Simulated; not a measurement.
# AlGaN2: Zn on a Ga site, part 2 of 3

What does Zn on a Ga site do to the electrons of AlGaN2? The defect is relaxed in a supercell and its densities are compared with the perfect crystal's.

DFT PBE, scalar-relativistic, plane waves, PAW. The steps go on from the part before.

### 4 The neutral defect

Contents of input.yaml:

```yaml
crystal:
  lattice:
    - [-6.281754, -6.281754, 0.0]
    - [6.281754, -6.281754, 0.0]
    - [0.0, 6.281754, 8.847676]
  atoms:
    - { symbol: Al, position: [0.8750593945, 0.1246734191, 0.2500817102] }
    - { symbol: Al, position: [0.8748852419, 0.1244168793, 0.7496006134] }
    - { symbol: Al, position: [0.8751669051, 0.6247763291, 0.7495408755] }
    - { symbol: Al, position: [0.3750468957, 0.1248977376, 0.2499654954] }
    - { symbol: Al, position: [0.6254112875, 0.3748755477, 0.7500073399] }
    - { symbol: Al, position: [0.8752195887, 0.624526619, 0.249609178] }
    - { symbol: Al, position: [0.375127027, 0.1245623453, 0.7498777757] }
    - { symbol: Al, position: [0.6250140394, 0.3743918907, 0.2496631642] }
    - { symbol: Al, position: [0.3752626156, 0.624988931, 0.7498977972] }
    - { symbol: Al, position: [0.6248714144, 0.8748071539, 0.2496374301] }
    - { symbol: Al, position: [0.1250384339, 0.3748088519, 0.7500083418] }
    - { symbol: Al, position: [0.3745883607, 0.6245664244, 0.2495116895] }
    - { symbol: Al, position: [0.6250095049, 0.8747074509, 0.7495771391] }
    - { symbol: Al, position: [0.1250330249, 0.3745092213, 0.2498712194] }
    - { symbol: Al, position: [0.12496724, 0.8749781121, 0.2498918413] }
    - { symbol: Al, position: [0.1248290639, 0.8743213129, 0.7493900976] }
    - { symbol: Zn, position: [-0.0001097851, -0.0004512536, -0.0002535825], spin: 0.2 }
    - { symbol: Ga, position: [-4.23378e-05, -0.0004103039, 0.4993279602] }
    - { symbol: Ga, position: [0.0002599449, 0.5000432429, 0.5002991165] }
    - { symbol: Ga, position: [0.4999016766, -0.0003677632, -0.0003484112] }
    - { symbol: Ga, position: [0.7500691638, 0.2497192503, 0.4998823392] }
    - { symbol: Ga, position: [-3.99457e-05, 0.4995897603, -0.0003298157] }
    - { symbol: Ga, position: [0.5002345137, -0.0001627385, 0.500226081] }
    - { symbol: Ga, position: [0.7510780692, 0.2484143356, -0.0001879731] }
    - { symbol: Ga, position: [0.4996304397, 0.4994120047, 0.4993188617] }
    - { symbol: Ga, position: [0.7511218257, 0.7508252055, -0.0003877754] }
    - { symbol: Ga, position: [0.2500025894, 0.2496454735, 0.4996881762] }
    - { symbol: Ga, position: [0.5000946987, 0.4997241439, -0.0001520893] }
    - { symbol: Ga, position: [0.7499610414, 0.7496997867, 0.4997944236] }
    - { symbol: Ga, position: [0.2488516402, 0.24833294, -0.0003728243] }
    - { symbol: Ga, position: [0.2489378659, 0.7510308536, -0.0001315383] }
    - { symbol: Ga, position: [0.249989097, 0.7496894888, 0.4996369942] }
    - { symbol: "N", position: [0.809081783, 0.0594463203, 0.3695260012] }
    - { symbol: "N", position: [0.8038268693, 0.06036621, 0.8642564778], spin: 0.2 }
    - { symbol: "N", position: [0.5606049853, 0.309657986, 0.3694830774] }
    - { symbol: "N", position: [0.8096071839, 0.55925653, 0.8688823659] }
    - { symbol: "N", position: [0.3100361863, 0.0593421319, 0.3693565925] }
    - { symbol: "N", position: [0.5593375451, 0.3095627291, 0.8689522499] }
    - { symbol: "N", position: [0.8095818323, 0.5592474905, 0.368943871] }
    - { symbol: "N", position: [0.3095609573, 0.0592416649, 0.8686976314] }
    - { symbol: "N", position: [0.5595882568, 0.8092362147, 0.8688293297] }
    - { symbol: "N", position: [0.0595497342, 0.3096776102, 0.3694527668] }
    - { symbol: "N", position: [0.3100025947, 0.5591781124, 0.86901938] }
    - { symbol: "N", position: [0.5593800798, 0.8091448483, 0.3688147807] }
    - { symbol: "N", position: [0.0596562278, 0.3092889683, 0.8688342383] }
    - { symbol: "N", position: [0.3097995238, 0.560062895, 0.3692950251] }
    - { symbol: "N", position: [0.0607683781, 0.8037550967, 0.8642805328], spin: 0.2 }
    - { symbol: "N", position: [0.059773808, 0.8088577287, 0.3693257083] }
    - { symbol: "N", position: [0.94034122, 0.4392167005, 0.6301607225] }
    - { symbol: "N", position: [0.6901208792, 0.1905565157, 0.6301804798] }
    - { symbol: "N", position: [0.9403874292, 0.4401174827, 0.130596713] }
    - { symbol: "N", position: [0.6903541508, 0.1901840848, 0.130717411] }
    - { symbol: "N", position: [0.9392688651, 0.9392327063, 0.1352001052], spin: 0.2 }
    - { symbol: "N", position: [0.4405587942, 0.4400986692, 0.6306185799] }
    - { symbol: "N", position: [0.6903010654, 0.6898520879, 0.1306505869] }
    - { symbol: "N", position: [0.94031963, 0.9399756764, 0.6299803395] }
    - { symbol: "N", position: [0.1904659693, 0.1901416947, 0.630601083] }
    - { symbol: "N", position: [0.4406401487, 0.4402848024, 0.130551761] }
    - { symbol: "N", position: [0.6899935312, 0.6896452402, 0.6301178761] }
    - { symbol: "N", position: [0.1960810502, 0.1956378424, 0.1351655618], spin: 0.2 }
    - { symbol: "N", position: [0.4405587935, 0.9401118069, 0.130630302] }
    - { symbol: "N", position: [0.1904265572, 0.6900939957, 0.1305982817] }
    - { symbol: "N", position: [0.4394632357, 0.939862917, 0.6300390384] }
    - { symbol: "N", position: [0.1910126318, 0.68972724, 0.6300390848] }
magnetization:
  spin_polarized: true
basis:
  ecutwfc: 420
  fft_grid_basis: typed
kpoints:
  mp_grid: { grid: [2, 2, 2] }
hamiltonian:
  xc: pbe
  pseudopotentials: { kind: paw }
scf:
  occupations: { method: gaussian, width: 0.05 }
output:
  forces: true
  stress: false
  eigenvalues: true
  bader: true
  write_density: true
  volumetric_format: npy
  populations: true
```

The run is started by

```
dft run input.yaml --threads 8 --pin off --max-ram 16384MiB --backend cpu --events-out ev --progress --plain --runs-dir out
```

Output:

```text
Warning: RAYON_NUM_THREADS=8 ignored (pool sized by the plan → 8); use --threads N
[... 11 set-up lines as earlier in the session ...]
Crystal: 64 atoms, lattice volume = 698.266 Å³
Basis set: ecut = 420 eV, 13609 PW (Γ), exchange–correlation on 120×120×150 points (8 copies of the dense FFT grid, shifted against one another)
Bands: 272, of which v1, the nominal top of the filled ones, is band 208 counted from 1 (207 counted from 0)
[... 2 set-up lines as earlier in the session ...]
Magnetic group: BNS 1.1 (UNI 1), of the structure as read, at distance tolerance 8.9e-5 Å
k-points: 8
[... 9 set-up lines as earlier in the session ...]
Initial density: superposition of atomic densities (chi_scale 0.1, normalization cell, long waves kept (reshape's long-wave potential 0.10 eV rms))
Starting moments: Σ|m| = 1 μB on 5 of 64 sites
[... 2 set-up lines as earlier in the session ...]
SCF iter   1: F=—  HF=-81037.697171 eV  |F-HF|=—  |Δ(HF+E_count)|=         —  Δρ=6.07e-2 (↑6.03e-2 ↓6.07e-2)  dr2=1.06e2  dr2_m=6.10e-2  M=0.768 μB ∫|m|=0.824 μB  β_m=0.30  ethr=3.10e-3  ⟨swp⟩=5.2  Hψ=15979  notcnv=0  defer=382
preconditioner: auto → Kerker (q_TF=auto, 2.502 Å⁻¹)  [metal: Δε(μ)=0.025 eV  Ē_g=16.285 eV  σ=0.050 eV  W_gap=0.27  n_scr=186 (ndim 8)  ℏωp=28.6 eV  f_vac=0.000  D(μ)=10.45/eV (n_scr^D=60)]
spin=Collinear: Kerker preconditioning applied to the charge; magnetization (m = ρ↑ − ρ↓) channel mixes plain (no charge-response kernel on spin).
SCF iter   2: F=—  HF=-81017.556659 eV  |F-HF|=—  |Δ(HF+E_count)|=    2.01e1  Δρ=3.67e-2 (↑3.61e-2 ↓3.67e-2)  dr2=3.83e1  dr2_m=3.93e-2  M=0.583 μB ∫|m|=0.653 μB  β_m=0.30  ethr=3.10e-3  ⟨swp⟩=2.1  Hψ=6686  notcnv=0  defer=912
SCF iter   3: F=—  HF=-81007.425635 eV  |F-HF|=—  |Δ(HF+E_count)|=    1.01e1  Δρ=1.63e-2 (↑1.63e-2 ↓1.61e-2)  dr2=4.13e0  dr2_m=3.57e-2  M=0.336 μB ∫|m|=0.436 μB  β_m=0.30  ethr=3.10e-3  ⟨swp⟩=3.0  Hψ=6905  notcnv=0  defer=912
[... 5 lines left out ...]
spin-set hold released at iteration 7 (site moments contracting): the magnetisation degrees of freedom join the quasi-Newton model from the next iteration; the mixer history was flushed
[... 8 lines left out ...]
SCF iter  16: F=—  HF=-81006.936151 eV  |F-HF|=—  |Δ(HF+E_count)|=   5.96e-7  Δρ=2.79e-6 (↑2.79e-6 ↓2.67e-6)  dr2=4.08e-7  dr2_m=1.93e-8  M=-0.000 μB ∫|m|=0.001 μB  β_m=0.84  ethr=7.01e-10  ⟨swp⟩=2.0  Hψ=4996  notcnv=0  defer=904
SCF iter  17: F=—  HF=-81006.936151 eV  |F-HF|=—  |Δ(HF+E_count)|=   1.12e-8  Δρ=1.85e-6 (↑1.38e-6 ↓1.85e-6)  dr2=1.21e-7  dr2_m=5.02e-9  M=-0.000 μB ∫|m|=0.000 μB  β_m=0.92  ethr=9.84e-11  ⟨swp⟩=2.0  Hψ=5138  notcnv=0  defer=904
[... 118 lines left out ...]
    19     Ga     12.2665    -0.0000
    20     Ga     12.2703     0.0000
    21     Ga     12.2666    -0.0000
    22     Ga     12.2673     0.0000
    23     Ga     12.2873     0.0000
    24     Ga     12.2673     0.0000
    25     Ga     12.2874     0.0000
    26     Ga     12.2668    -0.0000
    27     Ga     12.2699     0.0000
    28     Ga     12.2669    -0.0000
    29     Ga     12.2872     0.0000
    30     Ga     12.2874     0.0000
    31     Ga     12.2703     0.0000
    32      N      5.8679    -0.0000
    33      N      6.0024    -0.0000
    34      N      5.8676    -0.0000
    35      N      5.8708     0.0000
    36      N      5.8678     0.0000
    37      N      5.8619    -0.0000
    38      N      5.8663    -0.0000
    39      N      5.8709     0.0000
    40      N      5.8712     0.0000
    41      N      5.8677     0.0000
    42      N      5.8617    -0.0000
    43      N      5.8664    -0.0000
    44      N      5.8709     0.0000
    45      N      5.8674    -0.0000
    46      N      6.0028    -0.0000
    47      N      5.8676    -0.0000
    48      N      5.8676    -0.0000
    49      N      5.8674    -0.0000
    50      N      5.8710     0.0000
    51      N      5.8710     0.0000
    52      N      6.0027    -0.0000
    53      N      5.8664     0.0000
    54      N      5.8617    -0.0000
    55      N      5.8676     0.0000
    56      N      5.8663     0.0000
    57      N      5.8616    -0.0000
    58      N      5.8677     0.0000
    59      N      6.0020    -0.0000
    60      N      5.8709     0.0000
    61      N      5.8709     0.0000
    62      N      5.8676    -0.0000
    63      N      5.8678    -0.0000
  spilling = 0.003986 (of n_electrons = 415.000000)
--- Bader charges: 64 sites ---
  site symbol  charge [e]  shift [e]    m [muB]
     0     Al      2.4300     0.0014     0.0000
     1     Al      2.4300     0.0014     0.0000
     2     Al      2.4299     0.0014     0.0000
     3     Al      2.4299     0.0014     0.0000
     4     Al      2.4295     0.0013     0.0000
     5     Al      2.4295     0.0013     0.0000
     6     Al      2.4296     0.0013     0.0000
     7     Al      2.4296     0.0013     0.0000
     8     Al      2.4296     0.0013     0.0000
     9     Al      2.4295     0.0013     0.0000
    10     Al      2.4295     0.0013     0.0000
    11     Al      2.4296     0.0013     0.0000
    12     Al      2.4301     0.0014     0.0000
    13     Al      2.4299     0.0014     0.0000
    14     Al      2.4299     0.0014     0.0000
    15     Al      2.4300     0.0014     0.0000
    16     Zn      1.0360     0.0115     0.0000
    17     Ga      1.5367     0.0119     0.0000
    18     Ga      1.5366     0.0119     0.0000
    19     Ga      1.5371     0.0118     0.0000
    20     Ga      1.5363     0.0121     0.0000
    21     Ga      1.5374     0.0118     0.0000
    22     Ga      1.5366     0.0119     0.0000
    23     Ga      1.5364     0.0122     0.0000
    24     Ga      1.5367     0.0119     0.0000
    25     Ga      1.5363     0.0121     0.0000
    26     Ga      1.5363     0.0119     0.0000
    27     Ga      1.5335     0.0119     0.0000
    28     Ga      1.5363     0.0119     0.0000
    29     Ga      1.5364     0.0121     0.0000
    30     Ga      1.5363     0.0122     0.0000
    31     Ga      1.5362     0.0121     0.0000
    32      N     -1.9717     0.0054     0.0000
    33      N     -1.9324     0.0054     0.0000
    34      N     -1.9713     0.0054     0.0000
    35      N     -1.9776     0.0053     0.0000
    36      N     -1.9716     0.0053     0.0000
    37      N     -1.9635     0.0052     0.0000
    38      N     -1.9743     0.0052     0.0000
    39      N     -1.9775     0.0053     0.0000
    40      N     -1.9780     0.0053     0.0000
    41      N     -1.9715     0.0053     0.0000
    42      N     -1.9635     0.0052     0.0000
    43      N     -1.9743     0.0052     0.0000
    44      N     -1.9779     0.0053     0.0000
    45      N     -1.9709     0.0054     0.0000
    46      N     -1.9327     0.0054     0.0000
    47      N     -1.9711     0.0054     0.0000
    48      N     -1.9713     0.0054     0.0000
    49      N     -1.9709     0.0054     0.0000
    50      N     -1.9781     0.0052     0.0000
    51      N     -1.9777     0.0053     0.0000
    52      N     -1.9320     0.0054     0.0000
    53      N     -1.9743     0.0053     0.0000
    54      N     -1.9631     0.0052     0.0000
    55      N     -1.9715     0.0053     0.0000
    56      N     -1.9741     0.0053     0.0000
    57      N     -1.9631     0.0052     0.0000
    58      N     -1.9715     0.0053     0.0000
    59      N     -1.9317     0.0054     0.0000
    60      N     -1.9777     0.0053     0.0000
    61      N     -1.9778     0.0052     0.0000
    62      N     -1.9712     0.0054     0.0000
    63      N     -1.9716     0.0054     0.0000
  estimated error of the sums over rays = 6.1e-4 e
```

Wall time 4.5 min (8 threads of Arm Neoverse N1, shared host); peak memory 7.4 GiB.

Density of the defect cell less that of the perfect one in a lattice plane of the grid's cell (edges 8.88 and 8.88 Å, at 1.000 of the third edge), which holds Zn and Ga.

Ten even steps from '0' (-6.32 e/Å³) to '9' (1.01 e/Å³):
```
888888888888888888888888
888888888888888888888888
888888888888888888888888
888889988888888888998888
888889878888888887898888
888888788888888888788888
888888888888888888888888
888888888888888888888888
888888888888888888888888
888888888888888888888888
888888888888888888888888
888888888888888888888888
888888888888888888888888
888888788888888888788888
888889878888888887898888
888889988888888888998888
888888888888888888888888
888888888888888888888888
788888888888888888888888
068888888888888888888886
```
Columns run along the first of these edges and rows up along the second, over one cell in 24 and 20 even steps from the bottom left corner. Atoms in the plane (fractional): Zn at (1.00, 1.00), Ga at (0.50, 1.00), Ga at (1.00, 0.50), Ga at (0.75, 0.25), Ga at (0.75, 0.75), Ga at (0.50, 0.50), Ga at (0.25, 0.25), Ga at (0.25, 0.75).

### 5 Energy-resolved densities of the defect cell

input.yaml, as its differences from that of step 4:

```diff
@@ -22,3 +22,3 @@
     - { symbol: Al, position: [0.1248290639, 0.8743213129, 0.7493900976] }
-    - { symbol: Zn, position: [-0.0001097851, -0.0004512536, -0.0002535825], spin: 0.2 }
+    - { symbol: Zn, position: [-0.0001097851, -0.0004512536, -0.0002535825] }
     - { symbol: Ga, position: [-4.23378e-05, -0.0004103039, 0.4993279602] }
@@ -39,3 +39,3 @@
     - { symbol: "N", position: [0.809081783, 0.0594463203, 0.3695260012] }
-    - { symbol: "N", position: [0.8038268693, 0.06036621, 0.8642564778], spin: 0.2 }
+    - { symbol: "N", position: [0.8038268693, 0.06036621, 0.8642564778] }
     - { symbol: "N", position: [0.5606049853, 0.309657986, 0.3694830774] }
@@ -52,3 +52,3 @@
     - { symbol: "N", position: [0.3097995238, 0.560062895, 0.3692950251] }
-    - { symbol: "N", position: [0.0607683781, 0.8037550967, 0.8642805328], spin: 0.2 }
+    - { symbol: "N", position: [0.0607683781, 0.8037550967, 0.8642805328] }
     - { symbol: "N", position: [0.059773808, 0.8088577287, 0.3693257083] }
@@ -58,3 +58,3 @@
     - { symbol: "N", position: [0.6903541508, 0.1901840848, 0.130717411] }
-    - { symbol: "N", position: [0.9392688651, 0.9392327063, 0.1352001052], spin: 0.2 }
+    - { symbol: "N", position: [0.9392688651, 0.9392327063, 0.1352001052] }
     - { symbol: "N", position: [0.4405587942, 0.4400986692, 0.6306185799] }
@@ -65,3 +65,3 @@
     - { symbol: "N", position: [0.6899935312, 0.6896452402, 0.6301178761] }
-    - { symbol: "N", position: [0.1960810502, 0.1956378424, 0.1351655618], spin: 0.2 }
+    - { symbol: "N", position: [0.1960810502, 0.1956378424, 0.1351655618] }
     - { symbol: "N", position: [0.4405587935, 0.9401118069, 0.130630302] }
@@ -82,2 +82,3 @@
   occupations: { method: gaussian, width: 0.05 }
+  n_extra_bands: 23
 output:
@@ -86,5 +87,20 @@
   eigenvalues: true
-  bader: true
-  write_density: true
+  bader: false
+  write_density: false
   volumetric_format: npy
   populations: true
+  band_densities:
+    - { e_range: [-0.25, 0.25] }
+    - { e_range: [-1.2, 0.0] }
+    - { e_range: [0.0, 1.2] }
+  dos:
+    e_range: [-30, 8]
+    de: 0.02
+    method: { smearing: { sigma: 0.03, scheme: gaussian } }
+    projected: { site_lists: { Al: [Al], Ga: [Ga], "N": ["N"], Zn: [Zn] } }
+checkpoint:
+  read: start.run
+  write: ck
+  compress: false
+  write_wavefunctions: false
+  write_every: 100000
```

The run is started by

```
dft run input.yaml --threads 8 --pin off --max-ram 16384MiB --backend cpu --events-out ev --progress --plain --runs-dir out
```

Output, shortened:

```text
Warning: checkpoint.read: spin seed differs: saved e76a199fb524…, current ec00cef56297…; the loaded state replaces the seed-built initial guess (but the starting_ns of a DFT+U solve that opens without the state's occupation matrices), so the run may converge into the producing seed's [...]
Warning: RAYON_NUM_THREADS=8 ignored (pool sized by the plan → 8); use --threads N
scf.n_extra_bands = 23 over 208 filled bands (N_el = 415.0): the run solves 231 bands
[...]
[... 2 set-up lines as earlier in the session ...]
[...]
    56      N      5.8663     0.0000
    57      N      5.8616    -0.0000
    58      N      5.8677     0.0000
    59      N      6.0020    -0.0000
    60      N      5.8709     0.0000
    61      N      5.8709     0.0000
    62      N      5.8676    -0.0000
    63      N      5.8678    -0.0000
  spilling = 0.003986 (of n_electrons = 415.000000)
--- Band densities, each state counted as filled ---
  window                                       electrons  max residual (eV)  cut levels
  e_range: [-0.25, 0.25]             3.125000 + 3.125000             4.3e-6           0
  e_range: [-1.2, 0]               18.500000 + 18.500000             2.1e-6           0
  e_range: [0, 1.2]                  0.500000 + 0.500000             4.3e-6           0
```

Run time: 73 s. Hardware: 8 threads of Arm Neoverse N1, shared host; peak memory 6.8 GiB.

A state near the Fermi level.

- The state is partly localised: about 50 % lies on the atoms within 3.2 Å of the site, which are 25 % of all atoms; the largest shares are on four N atoms 2.0 Å from the site (40 % together) and the Zn atom at the site (under 10 %).
- Its character is N 2p (90 %).
- The perfect supercell's gap is 2.8 eV at this level.

### 6 The defect with charge -1

input.yaml, as its differences from that of step 5:

```diff
@@ -22,3 +22,3 @@
     - { symbol: Al, position: [0.1248290639, 0.8743213129, 0.7493900976] }
-    - { symbol: Zn, position: [-0.0001097851, -0.0004512536, -0.0002535825] }
+    - { symbol: Zn, position: [-0.0001097851, -0.0004512536, -0.0002535825], spin: 0.2 }
     - { symbol: Ga, position: [-4.23378e-05, -0.0004103039, 0.4993279602] }
@@ -39,3 +39,3 @@
     - { symbol: "N", position: [0.809081783, 0.0594463203, 0.3695260012] }
-    - { symbol: "N", position: [0.8038268693, 0.06036621, 0.8642564778] }
+    - { symbol: "N", position: [0.8038268693, 0.06036621, 0.8642564778], spin: 0.2 }
     - { symbol: "N", position: [0.5606049853, 0.309657986, 0.3694830774] }
@@ -52,3 +52,3 @@
     - { symbol: "N", position: [0.3097995238, 0.560062895, 0.3692950251] }
-    - { symbol: "N", position: [0.0607683781, 0.8037550967, 0.8642805328] }
+    - { symbol: "N", position: [0.0607683781, 0.8037550967, 0.8642805328], spin: 0.2 }
     - { symbol: "N", position: [0.059773808, 0.8088577287, 0.3693257083] }
@@ -58,3 +58,3 @@
     - { symbol: "N", position: [0.6903541508, 0.1901840848, 0.130717411] }
-    - { symbol: "N", position: [0.9392688651, 0.9392327063, 0.1352001052] }
+    - { symbol: "N", position: [0.9392688651, 0.9392327063, 0.1352001052], spin: 0.2 }
     - { symbol: "N", position: [0.4405587942, 0.4400986692, 0.6306185799] }
@@ -65,3 +65,3 @@
     - { symbol: "N", position: [0.6899935312, 0.6896452402, 0.6301178761] }
-    - { symbol: "N", position: [0.1960810502, 0.1956378424, 0.1351655618] }
+    - { symbol: "N", position: [0.1960810502, 0.1956378424, 0.1351655618], spin: 0.2 }
     - { symbol: "N", position: [0.4405587935, 0.9401118069, 0.130630302] }
@@ -72,2 +72,3 @@
   spin_polarized: true
+total_charge: -1
 basis:
@@ -82,3 +83,2 @@
   occupations: { method: gaussian, width: 0.05 }
-  n_extra_bands: 23
 output:
@@ -87,20 +87,5 @@
   eigenvalues: true
-  bader: false
-  write_density: false
+  bader: true
+  write_density: true
   volumetric_format: npy
   populations: true
-  band_densities:
-    - { e_range: [-0.25, 0.25] }
-    - { e_range: [-1.2, 0.0] }
-    - { e_range: [0.0, 1.2] }
-  dos:
-    e_range: [-30, 8]
-    de: 0.02
-    method: { smearing: { sigma: 0.03, scheme: gaussian } }
-    projected: { site_lists: { Al: [Al], Ga: [Ga], "N": ["N"], Zn: [Zn] } }
-checkpoint:
-  read: start.run
-  write: ck
-  compress: false
-  write_wavefunctions: false
-  write_every: 100000
```

The run is started by

```
dft run input.yaml --threads 8 --pin off --max-ram 16384MiB --backend cpu --events-out ev --progress --plain --runs-dir out
```

Output, shortened:

```text
Warning: RAYON_NUM_THREADS=8 ignored (pool sized by the plan → 8); use --threads N
[...]
[... 6 set-up lines as earlier in the session ...]
[...]
Crystal: 64 atoms, lattice volume = 698.266 Å³
[...]
WARN: the starting moments were not kept: the SCF closed with an absolute magnetisation of 1.7e-5 μB, where they sum to 1 μB in size (5 sites). That is at most 0.1 of that sum. Measured as dr2_m measures the in/out step, that magnetisation stands 7.8e-12 eV from none, at or under the [...]
    50      N     -1.9923     0.0052     0.0000
    51      N     -1.9920     0.0052     0.0000
    52      N     -2.0050     0.0055     0.0000
    53      N     -1.9901     0.0053     0.0000
    54      N     -1.9967     0.0051     0.0000
    55      N     -1.9860     0.0053     0.0000
    56      N     -1.9899     0.0053     0.0000
    57      N     -1.9966     0.0051     0.0000
    58      N     -1.9860     0.0053     0.0000
    59      N     -2.0052     0.0055     0.0000
    60      N     -1.9919     0.0053     0.0000
    61      N     -1.9921     0.0052     0.0000
    62      N     -1.9879     0.0054     0.0000
    63      N     -1.9882     0.0054     0.0000
  estimated error of the sums over rays = 6.1e-4 e
```

It took 4.5 min on 8 threads of Arm Neoverse N1, shared host; peak memory 7.6 GiB.

(Part 2 of 3 ends here.)
